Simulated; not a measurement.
# CH₄AlGaOS: a few steps of dynamics

Aim: follow CH₄AlGaOS for 50 steps with a Nosé-Hoover thermostat (1000 K) and see how far bonds stretch and how energy moves between motion and potential.

Program: an electronic-structure code, Gaussian basis. Level of theory: r2SCAN/def2-SVP. These are calculated values, not measurements.

**1. The geometry**

The structure was relaxed beforehand with PBE0-D4 in a triple-zeta def2 set.

9 atoms, charge 0, spin multiplicity 1.

Atoms are counted from 1 here; the program's logs count them from 0.

Bond lengths: Al1–O2 1.677 Å, Al1–H6 1.583 Å, Al1–H7 1.583 Å, O2–Ga3 1.768 Å, Ga3–C4 1.978 Å, Ga3–H8 1.555 Å, C4–S5 1.612 Å, C4–H9 1.094 Å. Angles: O2–Al1–H6 118.6°, O2–Al1–H7 118.5°, H6–Al1–H7 122.9°, Al1–O2–Ga3 177.9°, O2–Ga3–C4 115.9°, O2–Ga3–H8 119.7°, C4–Ga3–H8 124.4°, Ga3–C4–S5 120.5°, Ga3–C4–H9 120.9°, S5–C4–H9 118.7°.

**2. Dynamics**

Input file in.yaml:

```yaml
crystal:
  periodic: [false, false, false]
  atoms:
    - {symbol: Al, position_ang: [0.886652, 0.412225, -2.288815]}
    - {symbol: O, position_ang: [0.607063, 0.019589, -0.682287]}
    - {symbol: Ga, position_ang: [0.373808, -0.408693, 1.017469]}
    - {symbol: C, position_ang: [-1.442604, -0.110386, 1.741350]}
    - {symbol: S, position_ang: [-1.751173, -0.362112, 3.303495]}
    - {symbol: H, position_ang: [1.356360, 1.883194, -2.638002]}
    - {symbol: H, position_ang: [0.657414, -0.701607, -3.390529]}
    - {symbol: H, position_ang: [1.566690, -0.968842, 1.842036]}
    - {symbol: H, position_ang: [-2.254210, 0.236632, 1.095293]}
basis:
  gaussian: {orbitals: def2-SVP}
hamiltonian: {xc: {name: r2SCAN}}
md: {timestep: 0.5 fs, n_steps: 50, ensemble: nvt_nose_hoover, temperature: 1000, initial_velocities: maxwell_boltzmann, seed: 561}
```

Launch:

```console
$ dft run in.yaml --threads 4 --pin off --events-out ev --progress --plain --max-ram 10444MiB
```

The program printed (excerpt; [...] marks lines left out):

```text
Functional definition: r2SCAN
  name "r2SCAN"
  cite "Furness, Kaplan, Ning, Perdew & Sun, J. Phys. Chem. Lett. 11, 8208 (2020) doi:10.1021/acs.jpclett.0c02405"
  cite "Furness, Kaplan, Ning, Perdew & Sun, J. Phys. Chem. Lett. 11, 9248 (2020) doi:10.1021/acs.jpclett.0c03077"
  parent r2scan
[...]
1286 factors; their error is unknown
[...]
mean field -72942.27448100 eV, -2680.5791451274 hartree, gradient 3.9e-5 eV, S^2 0.000000; 0 other end points of the search recorded, 0 dependent functions left out
[...]
reference -72942.27449494 eV, -2680.5791456396 hartree; 39, 39 occupied and 77, 77 virtual orbitals, 1286 factors
md step     0: t =     0.00 fs  T =  1000.0 K  F+E_penalty+E_count = -72942.27448100 eV  E_kin = 0.904820 eV  conserved = -72941.36966101 eV  (28 SCF iters)
[...]
md step    12: t =     6.00 fs  T =   333.7 K  F+E_penalty+E_count = -72941.66864514 eV  E_kin = 0.301921 eV  conserved = -72941.36701636 eV  (32 SCF iters)
[...]
md step    24: t =    12.00 fs  T =   578.1 K  F+E_penalty+E_count = -72941.88940220 eV  E_kin = 0.523088 eV  conserved = -72941.36867300 eV  (32 SCF iters)
[...]
md step    36: t =    18.00 fs  T =   717.6 K  F+E_penalty+E_count = -72942.01176511 eV  E_kin = 0.649308 eV  conserved = -72941.36913918 eV  (32 SCF iters)
[...]
md step    48: t =    24.00 fs  T =   356.1 K  F+E_penalty+E_count = -72941.67876405 eV  E_kin = 0.322240 eV  conserved = -72941.36736552 eV  (32 SCF iters)
[...]
md step    49: t =    24.50 fs  T =   400.9 K  F+E_penalty+E_count = -72941.71900203 eV  E_kin = 0.362698 eV  conserved = -72941.36752768 eV  (32 SCF iters)
[...]
md step    50: t =    25.00 fs  T =   453.4 K  F+E_penalty+E_count = -72941.76629104 eV  E_kin = 0.410250 eV  conserved = -72941.36770825 eV  (30 SCF iters)
Total energy: -72941.76630492 eV, -2680.5604700010 hartree
Atom 0 at     0.962603     0.450544    -2.399147 Å, force    -0.408559    -0.823685     0.959869 eV/Å
Atom 1 at     0.646896    -0.055073    -0.678198 Å, force     0.309940     0.920134    -3.427419 eV/Å
Atom 2 at     0.354866    -0.392252     1.000938 Å, force    -0.229172    -0.557867     1.356046 eV/Å
Atom 3 at    -1.501806    -0.230007     1.856176 Å, force     0.825895     0.194196    -3.027011 eV/Å
Atom 4 at    -1.777166    -0.342130     3.402256 Å, force    -0.380233    -0.134267     1.998320 eV/Å
Atom 5 at     1.639790     1.916516    -2.620882 Å, force    -0.258711    -0.532484     0.140130 eV/Å
Atom 6 at     0.589921    -0.531259    -3.793059 Å, force     0.270768     0.761454     1.450135 eV/Å
Atom 7 at     1.591814    -1.018974     1.749360 Å, force    -0.176972     0.162952     0.046005 eV/Å
Atom 8 at    -2.318165    -0.104948     1.095894 Å, force     0.047045     0.009566     0.503925 eV/Å
Dipole moment:    -0.028587     0.066030    -0.239942 e Å
```

Run time: 1.9 min. Hardware: 4 threads of Intel Xeon Platinum 8488C, shared host.

**3. The trajectory**

One row in 4; energies are counted from the first frame:

```csv
time (fs),T (K),potential (meV),conserved (meV),Al1–H7 (Å)
0.0,1000,0.0,0.00,1.583
2.0,826,158.7,1.12,1.705
4.0,501,453.6,2.30,1.779
6.0,334,605.8,2.65,1.783
8.0,415,531.7,1.99,1.716
10.0,581,381.6,0.87,1.598
12.0,578,385.1,0.99,1.475
14.0,507,452.4,2.64,1.424
16.0,674,300.9,0.82,1.485
18.0,718,262.7,0.52,1.610
20.0,497,465.6,1.84,1.726
22.0,306,640.0,2.67,1.788
24.0,356,595.7,2.29,1.777
```

Positions (Å) and forces (eV/Å) at 25.0 fs:

```xyz
9

Al    0.963    0.451   -2.399   -0.409   -0.824    0.960
O     0.647   -0.055   -0.678    0.310    0.920   -3.427
Ga    0.355   -0.392    1.001   -0.229   -0.558    1.356
C    -1.502   -0.230    1.856    0.826    0.194   -3.027
S    -1.777   -0.342    3.402   -0.380   -0.134    1.998
H     1.640    1.917   -2.621   -0.259   -0.532    0.140
H     0.590   -0.531   -3.793    0.271    0.761    1.450
H     1.592   -1.019    1.749   -0.177    0.163    0.046
H    -2.318   -0.105    1.096    0.047    0.010    0.504
```

**4. Summary of results**

```
                              quantity                          value
                                length             50 steps of 0.5 fs
     temperature, first and last frame                    1000, 453 K
              temperature, second half  mean 513 K, from 295 to 737 K
                swing of the potential                        650 meV
largest change of the conserved energy                       2.67 meV
                       range of Al1–H7               1.424 to 1.792 Å
```

What this shows: The temperature starts at 1000 K and ranges from 295 to 1000 K; in so small a system it swings widely. The conserved energy moves by 2.67 meV, 0.4 % of the potential's swing, so the step is short enough for this stretch. Al1–H7 swings most, by 0.37 Å; no bond breaks. A run of 25 fs gives no averages.
